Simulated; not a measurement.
Geometry optimisation, DFT PBE, scalar-relativistic, plane waves, PAW.

The input (input.yaml):

```yaml
crystal:
  lattice:
    - [0.163812, 6.09545, 6.087885]
    - [0.163812, -6.09545, 6.087885]
    - [6.945, 0.0, 0.0]
  atoms:
    - { symbol: Si, position: [0.17377504, 0.89535504, 0.64884506] }
    - { symbol: Si, position: [0.35464502, 0.07622502, 0.10115503] }
    - { symbol: Si, position: [0.32622504, 0.60464504, 0.85115506] }
    - { symbol: Si, position: [0.14535502, 0.42377502, 0.39884503] }
    - { symbol: Si, position: [0.36591002, 0.17969002, 0.51357003] }
    - { symbol: Si, position: [0.57031004, 0.38409004, 0.73643006] }
    - { symbol: Si, position: [0.13409002, 0.32031002, 0.98643003] }
    - { symbol: Si, position: [0.92969004, 0.11591004, 0.76357006] }
    - { symbol: O, position: [0.75000004, 0.25000004, 0.25000006] }
    - { symbol: O, position: [0.50000002, 2.0e-08, 3.0e-08] }
    - { symbol: O, position: [0.01740003, 0.73260003, 0.12500005] }
    - { symbol: O, position: [0.48260005, 0.76740005, 0.37500008] }
    - { symbol: O, position: [0.58070003, 0.34350003, 0.96260006] }
    - { symbol: O, position: [0.40650002, 0.16930002, 0.28740003] }
    - { symbol: O, position: [0.91930004, 0.15650004, 0.53740006] }
    - { symbol: O, position: [0.09350002, 0.33070002, 0.21260003] }
    - { symbol: O, position: [0.31215001, 0.01315001, 0.59195002] }
    - { symbol: O, position: [0.23685004, 0.93785004, 0.15805007] }
    - { symbol: F, position: [-0.01739999, 0.26740001, 0.87500002] }
    - { symbol: O, position: [0.26315003, 0.56215003, 0.34195005] }
    - { symbol: O, position: [0.27255002, 0.19675002, 0.95485003] }
    - { symbol: O, position: [0.05325004, 0.97745004, 0.79515006] }
    - { symbol: O, position: [0.22745002, 0.30325002, 0.54515003] }
    - { symbol: O, position: [0.44675004, 0.52255004, 0.70485006] }
    - { symbol: Si, position: [0.67377504, 0.39535504, 0.14884506] }
    - { symbol: Si, position: [0.85464505, 0.57622505, 0.60115509] }
    - { symbol: Si, position: [0.82622504, 0.10464504, 0.35115506] }
    - { symbol: Si, position: [0.64535506, 0.92377506, 0.89884509] }
    - { symbol: Si, position: [0.86591006, 0.67969006, 0.01357009] }
    - { symbol: Si, position: [0.07031004, 0.88409004, 0.23643006] }
    - { symbol: Si, position: [0.63409005, 0.82031005, 0.48643009] }
    - { symbol: Si, position: [0.42969004, 0.61591004, 0.26357006] }
    - { symbol: O, position: [0.25000004, 0.75000004, 0.75000006] }
    - { symbol: O, position: [2.0e-08, 0.50000002, 0.50000003] }
    - { symbol: O, position: [0.51740003, 0.23260003, 0.62500005] }
    - { symbol: O, position: [0.08070003, 0.84350003, 0.46260006] }
    - { symbol: O, position: [0.90650006, 0.66930006, 0.78740009] }
    - { symbol: O, position: [0.41930004, 0.65650004, 0.03740006] }
    - { symbol: O, position: [0.59350005, 0.83070005, 0.71260009] }
    - { symbol: O, position: [0.81215005, 0.51315005, 0.09195008] }
    - { symbol: O, position: [0.73685004, 0.43785004, 0.65805007] }
    - { symbol: O, position: [0.68785006, 0.98685006, 0.4080501] }
    - { symbol: O, position: [0.76315003, 0.06215003, 0.84195005] }
    - { symbol: O, position: [0.77255006, 0.69675006, 0.45485009] }
    - { symbol: O, position: [0.55325004, 0.47745004, 0.29515006] }
    - { symbol: O, position: [0.72745006, 0.80325006, 0.04515009] }
    - { symbol: O, position: [0.94675004, 0.02255004, 0.20485006] }
total_charge: 1
basis:
  ecutwfc: 420.0
kpoints:
  mp_grid: { grid: [1, 1, 2] }
hamiltonian:
  xc: pbe
  pseudopotentials: { kind: paw, paw: { folder: soft_1 } }
scf:
  occupations: { method: gaussian, width: 0.02 }
  lower_state_search: "off"
relax:
  f_tol: 0.03
  max_steps: 60
  adjacent_minimum: "off"
```

Command:

```bash
$ dft run input.yaml --threads 2 --pin off --max-ram 5120MiB --backend cpu --events-out ev --progress --plain --runs-dir out
```

Question: Where does it end, and by what steps?

Answer: The run converged. Limits of this set-up: coarse k mesh, charged cell in a uniform background, uncorrected. After 8 steps the energy has fallen by 2.509 eV; Si7 moved furthest, 0.45 Å. Joined: Si3–Si7 (3.08 → 2.43 Å).

```
step  energy less start (eV)  largest force component (eV/Å)  accepted
   0                  0.0000                           7.886       yes
   1                 -1.4511                           4.945       yes
   2                 -2.2964                           0.762       yes
   3                 -2.4282                           0.463       yes
   4                 -2.4756                           0.219       yes
   5                 -2.4882                           0.341       yes
   6                 -2.5043                           0.098       yes
   7                 -2.5083                           0.039       yes
   8                 -2.5088                           0.005       yes
```

```xyz
47
Lattice="0.1638 6.0954 6.0879 0.1638 -6.0954 6.0879 6.9450 0.0000 0.0000" Properties=species:S:1:pos:R:3
Si 4.698 -4.343 6.447
Si 0.747 1.688 2.619
Si 6.101 -1.662 5.459
Si 2.885 -1.705 3.486
Si 3.667 1.184 3.258
Si 5.293 1.143 5.748
Si 6.858 -1.121 3.209
Si 5.419 5.008 6.362
O 1.894 3.050 6.136
O 0.032 3.024 3.067
O 0.989 -4.308 4.547
O 2.774 -1.783 7.659
O 6.882 1.394 5.538
O 2.081 1.422 3.488
O 3.884 4.671 6.630
O 1.413 -1.538 2.790
O 4.190 1.943 1.928
O 1.253 -4.234 7.144
F 6.037 -1.737 1.669
O 2.689 -1.890 5.070
O 6.642 0.445 2.892
O 5.739 -5.616 6.337
O 3.863 -0.441 3.138
O 5.047 -0.472 5.794
Si 1.224 1.656 6.486
Si 4.414 1.679 8.675
Si 2.561 4.412 5.702
Si 6.493 -1.704 9.603
Si 0.347 1.109 9.405
Si 1.780 -4.949 5.808
Si 3.597 -1.122 8.877
Si 2.063 -1.161 6.357
O 5.415 -3.061 5.805
O 3.604 -3.011 2.955
O 4.474 1.788 4.517
O 3.371 -4.705 5.598
O 5.711 1.419 9.616
O 0.467 -1.467 6.384
O 5.187 -1.391 8.707
O 0.791 1.803 8.032
O 4.836 1.832 7.123
O 3.129 -1.816 10.244
O 6.025 4.223 5.121
O 3.344 0.485 8.916
O 2.284 0.447 6.259
O 0.604 -0.494 9.368
O 1.528 5.638 5.963
```

Whether the end is a true minimum wasn't checked by a vibrational analysis.

Time of the run: 52 s on 2 threads of Arm Neoverse V1, with other jobs on the host, peak memory 1.1 GiB.
